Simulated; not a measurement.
**C₁₃H₁₇FOTi: one molecule under many settings**

How do the results and run time of C₁₃H₁₇FOTi respond when the settings are drawn wide?

Method: the settings change from run to run; program: unnamed code, Gaussian basis.

## (1) The relaxed structure

The geometry comes from an earlier relaxation with PBE0-D4 in a triple-zeta def2 set; it is a stationary point, not always the lowest conformer.

SMILES `C[O][Ti]12345678([F])([C@@H]9[C@H]1[C@H]2[C@@]3(C)[C@@H]94)[C@@H]1[C@H]5[C@H]6[C@@]7(C)[C@@H]18`, 33 atoms, charge 0, spin multiplicity 1.

Atoms are counted from 1 here; the program's logs count them from 0.

Bond lengths: C1–O2 1.391 Å, C1–H17 1.099 Å, C1–H18 1.097 Å, C1–H19 1.097 Å, O2–Ti3 1.852 Å, Ti3–F4 1.833 Å, Ti3–C5 2.388 Å, Ti3–C6 2.371 Å, Ti3–C7 2.428 Å, Ti3–C8 2.470 Å, Ti3–C10 2.409 Å, Ti3–C11 2.406 Å, Ti3–C12 2.376 Å, Ti3–C13 2.388 Å, Ti3–C14 2.468 Å, Ti3–C16 2.437 Å, C5–C6 1.408 Å, C5–C10 1.408 Å and more. Angles: O2–C1–H17 112.3°, O2–C1–H18 111.2°, O2–C1–H19 109.4°, H17–C1–H18 107.8°, H17–C1–H19 107.7°, H18–C1–H19 108.4°, C1–O2–Ti3 127.3°, O2–Ti3–F4 95.4°, O2–Ti3–C5 120.5°, O2–Ti3–C6 86.3°, O2–Ti3–C7 77.1°, O2–Ti3–C8 103.0°, O2–Ti3–C10 132.9°, O2–Ti3–C11 122.0°, O2–Ti3–C12 137.5°, O2–Ti3–C13 107.3°, O2–Ti3–C14 80.9°, O2–Ti3–C16 88.9° and more.

## (2) PBE0/pcseg-2

Set apart from the defaults: multiplicity 3.

Contents of in.yaml:

```yaml
crystal:
  periodic: [false, false, false]
  atoms:
    - {symbol: C, position_ang: [-2.063624, -1.134852, 1.501738]}
    - {symbol: O, position_ang: [-1.418332, -0.054948, 0.907989]}
    - {symbol: Ti, position_ang: [0.050800, -0.106290, -0.218859]}
    - {symbol: F, position_ang: [-0.505998, -1.574709, -1.163393]}
    - {symbol: C, position_ang: [0.898398, 1.901403, -1.195305]}
    - {symbol: C, position_ang: [-0.302465, 2.217281, -0.531801]}
    - {symbol: C, position_ang: [-1.354853, 1.591743, -1.236265]}
    - {symbol: C, position_ang: [-0.818617, 0.872212, -2.313161]}
    - {symbol: C, position_ang: [-1.571636, 0.053307, -3.297382]}
    - {symbol: C, position_ang: [0.588369, 1.042453, -2.266558]}
    - {symbol: C, position_ang: [1.857111, -1.661346, 0.108898]}
    - {symbol: C, position_ang: [2.402287, -0.379223, -0.019083]}
    - {symbol: C, position_ang: [1.979137, 0.381517, 1.103308]}
    - {symbol: C, position_ang: [1.201684, -0.444344, 1.937768]}
    - {symbol: C, position_ang: [0.594123, -0.041777, 3.236551]}
    - {symbol: C, position_ang: [1.100988, -1.698070, 1.298430]}
    - {symbol: H, position_ang: [-1.520623, -1.514533, 2.378421]}
    - {symbol: H, position_ang: [-2.179642, -1.965425, 0.793877]}
    - {symbol: H, position_ang: [-3.060525, -0.823839, 1.836180]}
    - {symbol: H, position_ang: [1.884059, 2.243028, -0.922983]}
    - {symbol: H, position_ang: [-0.403997, 2.822407, 0.356678]}
    - {symbol: H, position_ang: [-2.393818, 1.595978, -0.946431]}
    - {symbol: H, position_ang: [-1.417852, 0.430687, -4.311938]}
    - {symbol: H, position_ang: [-2.641060, 0.074985, -3.084995]}
    - {symbol: H, position_ang: [-1.241794, -0.987154, -3.262572]}
    - {symbol: H, position_ang: [1.296930, 0.590171, -2.945979]}
    - {symbol: H, position_ang: [1.932426, -2.458932, -0.613457]}
    - {symbol: H, position_ang: [3.027662, -0.030724, -0.826312]}
    - {symbol: H, position_ang: [2.244405, 1.406382, 1.316622]}
    - {symbol: H, position_ang: [-0.361639, 0.465469, 3.082076]}
    - {symbol: H, position_ang: [1.255574, 0.639282, 3.775435]}
    - {symbol: H, position_ang: [0.416282, -0.910510, 3.871957]}
    - {symbol: H, position_ang: [0.526261, -2.541637, 1.650535]}
basis:
  gaussian: {orbitals: pcseg-2}
magnetization: {spin_polarized: true, initial_magnetization: 2}
hamiltonian: {xc: {name: PBE0}}
output: {forces: true}
```

On the command line:

```sh
$ dft run in.yaml --threads 11 --pin off --events-out ev --progress --plain --max-ram 174080MiB --backend cuda --devices 0, --max-vram 75GiB
```

Log (excerpt; [...] marks lines left out):

```text
Functional definition: PBE0
  name "PBE0"
  cite "Adamo & Barone, J. Chem. Phys. 110, 6158 (1999) doi:10.1063/1.478522"
  cite "Perdew, Burke & Ernzerhof, Phys. Rev. Lett. 77, 3865 (1996) doi:10.1103/PhysRevLett.77.3865"
  parent pbe
[...]
3796 factors; their error is unknown
[...]
mean field -41619.03230730 eV, -1529.4712268999 hartree, gradient 1.4e-5 eV, S^2 2.012709; 7 other end points of the search recorded, 0 dependent functions left out
[...]
reference -41619.03236882 eV, -1529.4712291607 hartree; 68, 66 occupied and 676, 678 virtual orbitals, 3796 factors
Total energy: -41619.03236882 eV, -1529.4712291607 hartree
[...]
Atom 26 at     1.932426    -2.458932    -0.613457 Å, force    -0.019193     0.039387     0.038680 eV/Å
Atom 27 at     3.027662    -0.030724    -0.826312 Å, force     0.068744    -0.040219     0.046971 eV/Å
Atom 28 at     2.244405     1.406382     1.316622 Å, force     0.019098    -0.043370     0.021277 eV/Å
Atom 29 at    -0.361639     0.465469     3.082076 Å, force     0.031529    -0.024686     0.039143 eV/Å
Atom 30 at     1.255574     0.639282     3.775435 Å, force    -0.028806    -0.023896     0.003981 eV/Å
Atom 31 at     0.416282    -0.910510     3.871957 Å, force     0.014293     0.025365     0.018771 eV/Å
Atom 32 at     0.526261    -2.541637     1.650535 Å, force     0.030663    -0.004081    -0.020750 eV/Å
Dipole moment:     0.250311     0.303325     0.185490 e Å
```

Run time: 12 s. Hardware: 1 × H100 with 11 threads of AMD EPYC 7R13, shared host.

Largest force 1.976 eV/Å, dipole 2.09 D, ⟨S²⟩ 2.013.

## (3) B3LYP/6-31G*

Set apart from the defaults: coordinates scaled by 1.12.

Contents of in.yaml:

```yaml
crystal:
  periodic: [false, false, false]
  atoms:
    - {symbol: C, position_ang: [-2.311258, -1.271035, 1.681947]}
    - {symbol: O, position_ang: [-1.588532, -0.061542, 1.016947]}
    - {symbol: Ti, position_ang: [0.056896, -0.119045, -0.245122]}
    - {symbol: F, position_ang: [-0.566718, -1.763674, -1.303000]}
    - {symbol: C, position_ang: [1.006205, 2.129572, -1.338741]}
    - {symbol: C, position_ang: [-0.338761, 2.483355, -0.595617]}
    - {symbol: C, position_ang: [-1.517436, 1.782753, -1.384616]}
    - {symbol: C, position_ang: [-0.916852, 0.976878, -2.590740]}
    - {symbol: C, position_ang: [-1.760232, 0.059704, -3.693068]}
    - {symbol: C, position_ang: [0.658974, 1.167547, -2.538544]}
    - {symbol: C, position_ang: [2.079965, -1.860708, 0.121966]}
    - {symbol: C, position_ang: [2.690561, -0.424729, -0.021373]}
    - {symbol: C, position_ang: [2.216633, 0.427299, 1.235705]}
    - {symbol: C, position_ang: [1.345886, -0.497665, 2.170300]}
    - {symbol: C, position_ang: [0.665418, -0.046790, 3.624937]}
    - {symbol: C, position_ang: [1.233107, -1.901838, 1.454242]}
    - {symbol: H, position_ang: [-1.703098, -1.696278, 2.663832]}
    - {symbol: H, position_ang: [-2.441199, -2.201276, 0.889143]}
    - {symbol: H, position_ang: [-3.427788, -0.922700, 2.056522]}
    - {symbol: H, position_ang: [2.110146, 2.512191, -1.033741]}
    - {symbol: H, position_ang: [-0.452477, 3.161096, 0.399479]}
    - {symbol: H, position_ang: [-2.681076, 1.787496, -1.060003]}
    - {symbol: H, position_ang: [-1.587994, 0.482369, -4.829371]}
    - {symbol: H, position_ang: [-2.957987, 0.083983, -3.455194]}
    - {symbol: H, position_ang: [-1.390810, -1.105612, -3.654080]}
    - {symbol: H, position_ang: [1.452562, 0.660991, -3.299496]}
    - {symbol: H, position_ang: [2.164318, -2.754004, -0.687072]}
    - {symbol: H, position_ang: [3.390981, -0.034411, -0.925469]}
    - {symbol: H, position_ang: [2.513734, 1.575148, 1.474616]}
    - {symbol: H, position_ang: [-0.405036, 0.521325, 3.451925]}
    - {symbol: H, position_ang: [1.406242, 0.715995, 4.228487]}
    - {symbol: H, position_ang: [0.466235, -1.019772, 4.336592]}
    - {symbol: H, position_ang: [0.589412, -2.846634, 1.848599]}
basis:
  gaussian: {orbitals: "6-31G*"}
hamiltonian: {xc: {name: B3LYP}}
output: {forces: true}
```

Same command.

Log:

```text
Functional definition: B3LYP
  name "B3LYP"
  cite "Stephens, Devlin, Chabalowski & Frisch, J. Phys. Chem. 98, 11623 (1994) doi:10.1021/j100096a001"
  cite "Becke, Phys. Rev. A 38, 3098 (1988) doi:10.1103/PhysRevA.38.3098"
  cite "Lee, Yang & Parr, Phys. Rev. B 37, 785 (1988) doi:10.1103/PhysRevB.37.785"
  cite "Vosko, Wilk & Nusair, Can. J. Phys. 58, 1200 (1980) doi:10.1139/p80-159"
  parameter a0 = 0.2
  parameter ax = 0.72
  parameter ac = 0.81
  exchange = (1 - a0 - ax)*slater_x + ax*b88_x + a0*exact_x
  correlation = (1 - ac)*vwn_rpa_c + ac*lyp_c
3054 factors; integrals over basis functions are off by at most 8.0e-4 eV
mean field evaluation 1: about -41603.7800 eV, gradient 9.8e1 eV
mean field evaluation 2: about -40967.0371 eV, gradient 5.1e2 eV
mean field evaluation 4: about -41620.3918 eV, gradient 6.6e1 eV
mean field evaluation 8: about -41628.5459 eV, gradient 1.1e0 eV
mean field evaluation 16: about -41629.0649 eV, gradient 1.5e-2 eV
mean field -41629.06493832 eV, -1529.8399192895 hartree, gradient 4.6e-5 eV, S^2 0.000000; 0 other end points of the search recorded, 0 dependent functions left out
the calculation of the forces begins
reference -41629.06541691 eV, -1529.8399368776 hartree; 67, 67 occupied and 228, 228 virtual orbitals, 3054 factors
Total energy: -41629.06541691 eV, -1529.8399368776 hartree
Atom 0 at    -2.311258    -1.271035     1.681947 Å, force     0.224050    -0.121288    -0.231012 eV/Å
Atom 1 at    -1.588532    -0.061542     1.016947 Å, force     0.292066    -2.562606     0.015623 eV/Å
Atom 2 at     0.056896    -0.119045    -0.245122 Å, force    -1.888391    -1.660224     0.041049 eV/Å
Atom 3 at    -0.566718    -1.763674    -1.303000 Å, force     1.037209     2.562581     1.535196 eV/Å
Atom 4 at     1.006205     2.129572    -1.338741 Å, force    -2.244573    -1.244299    -0.357487 eV/Å
Atom 5 at    -0.338761     2.483355    -0.595617 Å, force     0.280963    -1.914643    -1.767966 eV/Å
Atom 6 at    -1.517436     1.782753    -1.384616 Å, force     2.362338    -0.701158    -0.340241 eV/Å
Atom 7 at    -0.916852     0.976878    -2.590740 Å, force     1.074154     0.990703     1.845092 eV/Å
Atom 8 at    -1.760232     0.059704    -3.693068 Å, force     0.061556    -0.130863     0.031314 eV/Å
Atom 9 at     0.658974     1.167547    -2.538544 Å, force    -1.519848     0.694802     1.811001 eV/Å
Atom 10 at     2.079965    -1.860708     0.121966 Å, force    -0.748553     2.155302     1.329762 eV/Å
Atom 11 at     2.690561    -0.424729    -0.021373 Å, force    -1.946347    -0.857205     1.534039 eV/Å
Atom 12 at     2.216633     0.427299     1.235705 Å, force    -0.948396    -2.183828    -0.444287 eV/Å
Atom 13 at     1.345886    -0.497665     2.170300 Å, force     0.760493    -0.491300    -2.186532 eV/Å
Atom 14 at     0.665418    -0.046790     3.624937 Å, force    -0.105755     0.085950    -0.008371 eV/Å
Atom 15 at     1.233107    -1.901838     1.454242 Å, force     0.913086     2.060237    -1.018897 eV/Å
Atom 16 at    -1.703098    -1.696278     2.663832 Å, force    -1.403355     1.183979    -2.477380 eV/Å
Atom 17 at    -2.441199    -2.201276     0.889143 Å, force     0.402911     2.469874     1.895469 eV/Å
Atom 18 at    -3.427788    -0.922700     2.056522 Å, force     2.910246    -0.674941    -1.040557 eV/Å
Atom 19 at     2.110146     2.512191    -1.033741 Å, force    -3.015968    -1.068757    -0.821160 eV/Å
Atom 20 at    -0.452477     3.161096     0.399479 Å, force     0.306797    -1.847550    -2.738025 eV/Å
Atom 21 at    -2.681076     1.787496    -1.060003 Å, force     3.218728    -0.037216    -0.859985 eV/Å
Atom 22 at    -1.587994     0.482369    -4.829371 Å, force    -0.378623    -0.973188     2.925697 eV/Å
Atom 23 at    -2.957987     0.083983    -3.455194 Å, force     3.096360     0.034315    -0.493642 eV/Å
Atom 24 at    -1.390810    -1.105612    -3.654080 Å, force    -0.862842     3.032958     0.079738 eV/Å
Atom 25 at     1.452562     0.660991    -3.299496 Å, force    -2.162858     1.394157     2.081217 eV/Å
Atom 26 at     2.164318    -2.754004    -0.687072 Å, force    -0.266651     2.465765     2.213756 eV/Å
Atom 27 at     3.390981    -0.034411    -0.925469 Å, force    -1.925087    -1.060520     2.476014 eV/Å
Atom 28 at     2.513734     1.575148     1.474616 Å, force    -0.799801    -3.138287    -0.662874 eV/Å
Atom 29 at    -0.405036     0.521325     3.451925 Å, force     2.734859    -1.505141     0.273784 eV/Å
Atom 30 at     1.406242     0.715995     4.228487 Å, force    -1.785070    -1.961575    -1.626294 eV/Å
Atom 31 at     0.466235    -1.019772     4.336592 Å, force     0.572114     2.399312    -1.920014 eV/Å
Atom 32 at     0.589412    -2.846634     1.848599 Å, force     1.754187     2.604653    -1.094024 eV/Å
Dipole moment:     0.336498     0.268826     0.155831 e Å
```

Run time: 2.3 s. Hardware: 1 × H100 with 11 threads of AMD EPYC 7R13, shared host.

Largest force 3.332 eV/Å, dipole 2.20 D.

## (4) B97M-V/aug-cc-pVDZ

Contents of in.yaml:

```yaml
crystal:
  periodic: [false, false, false]
  atoms:
    - {symbol: C, position_ang: [-2.063624, -1.134852, 1.501738]}
    - {symbol: O, position_ang: [-1.418332, -0.054948, 0.907989]}
    - {symbol: Ti, position_ang: [0.050800, -0.106290, -0.218859]}
    - {symbol: F, position_ang: [-0.505998, -1.574709, -1.163393]}
    - {symbol: C, position_ang: [0.898398, 1.901403, -1.195305]}
    - {symbol: C, position_ang: [-0.302465, 2.217281, -0.531801]}
    - {symbol: C, position_ang: [-1.354853, 1.591743, -1.236265]}
    - {symbol: C, position_ang: [-0.818617, 0.872212, -2.313161]}
    - {symbol: C, position_ang: [-1.571636, 0.053307, -3.297382]}
    - {symbol: C, position_ang: [0.588369, 1.042453, -2.266558]}
    - {symbol: C, position_ang: [1.857111, -1.661346, 0.108898]}
    - {symbol: C, position_ang: [2.402287, -0.379223, -0.019083]}
    - {symbol: C, position_ang: [1.979137, 0.381517, 1.103308]}
    - {symbol: C, position_ang: [1.201684, -0.444344, 1.937768]}
    - {symbol: C, position_ang: [0.594123, -0.041777, 3.236551]}
    - {symbol: C, position_ang: [1.100988, -1.698070, 1.298430]}
    - {symbol: H, position_ang: [-1.520623, -1.514533, 2.378421]}
    - {symbol: H, position_ang: [-2.179642, -1.965425, 0.793877]}
    - {symbol: H, position_ang: [-3.060525, -0.823839, 1.836180]}
    - {symbol: H, position_ang: [1.884059, 2.243028, -0.922983]}
    - {symbol: H, position_ang: [-0.403997, 2.822407, 0.356678]}
    - {symbol: H, position_ang: [-2.393818, 1.595978, -0.946431]}
    - {symbol: H, position_ang: [-1.417852, 0.430687, -4.311938]}
    - {symbol: H, position_ang: [-2.641060, 0.074985, -3.084995]}
    - {symbol: H, position_ang: [-1.241794, -0.987154, -3.262572]}
    - {symbol: H, position_ang: [1.296930, 0.590171, -2.945979]}
    - {symbol: H, position_ang: [1.932426, -2.458932, -0.613457]}
    - {symbol: H, position_ang: [3.027662, -0.030724, -0.826312]}
    - {symbol: H, position_ang: [2.244405, 1.406382, 1.316622]}
    - {symbol: H, position_ang: [-0.361639, 0.465469, 3.082076]}
    - {symbol: H, position_ang: [1.255574, 0.639282, 3.775435]}
    - {symbol: H, position_ang: [0.416282, -0.910510, 3.871957]}
    - {symbol: H, position_ang: [0.526261, -2.541637, 1.650535]}
basis:
  gaussian: {orbitals: aug-cc-pVDZ}
hamiltonian: {xc: {name: B97M-V}}
output: {forces: true}
```

Same command.

Log:

```text
Functional definition: B97M-V
  name "B97M-V"
  cite "Mardirossian & Head-Gordon, J. Chem. Phys. 142, 074111 (2015) doi:10.1063/1.4907719"
  cite "Becke, J. Chem. Phys. 107, 8554 (1997) doi:10.1063/1.475007"
  cite "Vydrov & Van Voorhis, J. Chem. Phys. 133, 244103 (2010) doi:10.1063/1.3521275"
  # Of w^i u^j: cxij and so on, Table III.
  parameter cx00 = 1.000
  parameter cx01 = 1.308
  parameter cx02 = 1.901
  parameter cx10 = 0.416
  parameter cx11 = 3.070
  parameter css00 = 1.000
  parameter css02 = -1.855
  parameter css10 = -5.668
  parameter css32 = -20.497
  parameter css42 = -20.364
  parameter cos00 = 1.000
  parameter cos01 = 1.573
  parameter cos03 = -6.298
  parameter cos10 = 2.535
  parameter cos32 = -6.427
  parameter b = 6.0
  parameter c = 0.01
  gx(w, u) = cx00 + cx01*u + cx02*u^2 + (cx10 + cx11*u)*w
  gss(w, u) = css00 + css02*u^2 + css10*w + (css32*w^3 + css42*w^4)*u^2
  gos(w, u) = cos00 + cos01*u + cos03*u^3 + cos10*w + cos32*w^3*u^2
  exchange = spin_sum(e_x_unif_s*gx(b97_w, b97_u_x))
  correlation = spin_sum(e_c_pw_mod_same_spin*gss(b97_w, b97_u_same))
      + integral(e_c_pw_mod_opposite_spin*gos(b97_w_opposite, b97_u_opposite)) + vv10(b, c)
4957 factors; their error is unknown
mean field evaluation 1: about -41598.2825 eV, gradient 1.3e2 eV
mean field evaluation 2: about -41140.8901 eV, gradient 5.4e2 eV
mean field evaluation 4: about -41552.6038 eV, gradient 2.5e2 eV
mean field evaluation 8: about -41638.5037 eV, gradient 6.1e-1 eV
mean field -41638.50444540 eV, -1530.1868147764 hartree, gradient 2.6e-5 eV, S^2 0.000000; 0 other end points of the search recorded, 0 dependent functions left out
the calculation of the forces begins
reference -41638.50467582 eV, -1530.1868232443 hartree; 67, 67 occupied and 490, 490 virtual orbitals, 4957 factors
Total energy: -41638.50467582 eV, -1530.1868232443 hartree
Atom 0 at    -2.063624    -1.134852     1.501738 Å, force    -0.043238    -0.159617     0.101791 eV/Å
Atom 1 at    -1.418332    -0.054948     0.907989 Å, force    -0.164975     0.245320     0.042768 eV/Å
Atom 2 at     0.050800    -0.106290    -0.218859 Å, force     0.321875     0.154209    -0.020484 eV/Å
Atom 3 at    -0.505998    -1.574709    -1.163393 Å, force    -0.096119    -0.179113    -0.119456 eV/Å
Atom 4 at     0.898398     1.901403    -1.195305 Å, force     0.205460     0.121353     0.010039 eV/Å
Atom 5 at    -0.302465     2.217281    -0.531801 Å, force    -0.044762     0.137582     0.198345 eV/Å
Atom 6 at    -1.354853     1.591743    -1.236265 Å, force    -0.227323     0.047447     0.017319 eV/Å
Atom 7 at    -0.818617     0.872212    -2.313161 Å, force    -0.125093    -0.093650    -0.180728 eV/Å
Atom 8 at    -1.571636     0.053307    -3.297382 Å, force     0.039518    -0.001321     0.057952 eV/Å
Atom 9 at     0.588369     1.042453    -2.266558 Å, force     0.108010    -0.088943    -0.177649 eV/Å
Atom 10 at     1.857111    -1.661346     0.108898 Å, force     0.057135    -0.212831    -0.140677 eV/Å
Atom 11 at     2.402287    -0.379223    -0.019083 Å, force     0.169559     0.064091    -0.145509 eV/Å
Atom 12 at     1.979137     0.381517     1.103308 Å, force     0.045162     0.197503     0.060398 eV/Å
Atom 13 at     1.201684    -0.444344     1.937768 Å, force    -0.041098     0.019834     0.245286 eV/Å
Atom 14 at     0.594123    -0.041777     3.236551 Å, force    -0.001060    -0.010234    -0.064157 eV/Å
Atom 15 at     1.100988    -1.698070     1.298430 Å, force    -0.128381    -0.170942     0.085186 eV/Å
Atom 16 at    -1.520623    -1.514533     2.378421 Å, force     0.025781    -0.032521     0.052229 eV/Å
Atom 17 at    -2.179642    -1.965425     0.793877 Å, force     0.006455    -0.045803    -0.049183 eV/Å
Atom 18 at    -3.060525    -0.823839     1.836180 Å, force    -0.040853     0.019100     0.011615 eV/Å
Atom 19 at     1.884059     2.243028    -0.922983 Å, force     0.075746     0.007836     0.031908 eV/Å
Atom 20 at    -0.403997     2.822407     0.356678 Å, force    -0.006206     0.038257     0.070290 eV/Å
Atom 21 at    -2.393818     1.595978    -0.946431 Å, force    -0.075515    -0.019041     0.026344 eV/Å
Atom 22 at    -1.417852     0.430687    -4.311938 Å, force    -0.000623    -0.001287    -0.046258 eV/Å
Atom 23 at    -2.641060     0.074985    -3.084995 Å, force    -0.048266    -0.002043     0.004358 eV/Å
Atom 24 at    -1.241794    -0.987154    -3.262572 Å, force     0.009178    -0.046953    -0.022687 eV/Å
Atom 25 at     1.296930     0.590171    -2.945979 Å, force     0.058742    -0.047820    -0.045648 eV/Å
Atom 26 at     1.932426    -2.458932    -0.613457 Å, force    -0.009248    -0.044775    -0.049127 eV/Å
Atom 27 at     3.027662    -0.030724    -0.826312 Å, force     0.031212     0.035148    -0.069374 eV/Å
Atom 28 at     2.244405     1.406382     1.316622 Å, force     0.009660     0.089222     0.011251 eV/Å
Atom 29 at    -0.361639     0.465469     3.082076 Å, force    -0.048115     0.034420     0.025362 eV/Å
Atom 30 at     1.255574     0.639282     3.775435 Å, force     0.017887     0.036301     0.026398 eV/Å
Atom 31 at     0.416282    -0.910510     3.871957 Å, force    -0.019555    -0.036769     0.029777 eV/Å
Atom 32 at     0.526261    -2.541637     1.650535 Å, force    -0.060949    -0.053961     0.022320 eV/Å
Dipole moment:     0.239136     0.209582     0.136341 e Å
```

Run time: 6.5 s. Hardware: 1 × H100 with 11 threads of AMD EPYC 7R13, shared host.

Largest force 0.357 eV/Å, dipole 1.66 D.

## (5) B2GP-PLYP/ANO-RCC-VTZP

This run has unrestricted orbitals.

Edit in.yaml of step 4 so:

```diff
@@ -37,4 +37,4 @@
 basis:
-  gaussian: {orbitals: aug-cc-pVDZ}
-hamiltonian: {xc: {name: B97M-V}}
-output: {forces: true}
+  gaussian: {orbitals: ANO-RCC-VTZP}
+magnetization: {spin_polarized: true, initial_magnetization: 0}
+hamiltonian: {xc: {name: B2GP-PLYP}}
```

Same command.

Log (excerpt; [...] marks lines left out):

```text
Functional definition: B2GP-PLYP
  name "B2GP-PLYP"
  cite "Karton, Tarnopolsky, Lamère, Schatz & Martin, J. Phys. Chem. A 112, 12868 (2008) doi:10.1021/jp801805p"
  cite "Becke, Phys. Rev. A 38, 3098 (1988) doi:10.1103/PhysRevA.38.3098"
  cite "Lee, Yang & Parr, Phys. Rev. B 37, 785 (1988) doi:10.1103/PhysRevB.37.785"
[...]
4372 factors; integrals over basis functions are off by at most 1.1e-3 eV
[...]
20 core orbitals not correlated: weight in the atoms' cores, before any rotation towards them, 1.000 or more for the frozen orbitals, at most 0.000 for the correlated occupied ones
reference -41716.79139807 eV, -1533.0638072223 hartree; 47, 47 occupied and 680, 680 virtual orbitals, 4372 factors
second order -101.51744757 eV of doubles, -0.00000000 eV of singles
Total energy: -41753.33767920 eV, -1534.4068582817 hartree
Relativity: scalar
```

Run time: 28 s. Hardware: 1 × H100 with 11 threads of AMD EPYC 7R13, shared host; peak host memory 11 GiB.

⟨S²⟩ 0.000.

(Part 1 of 2 ends here.)
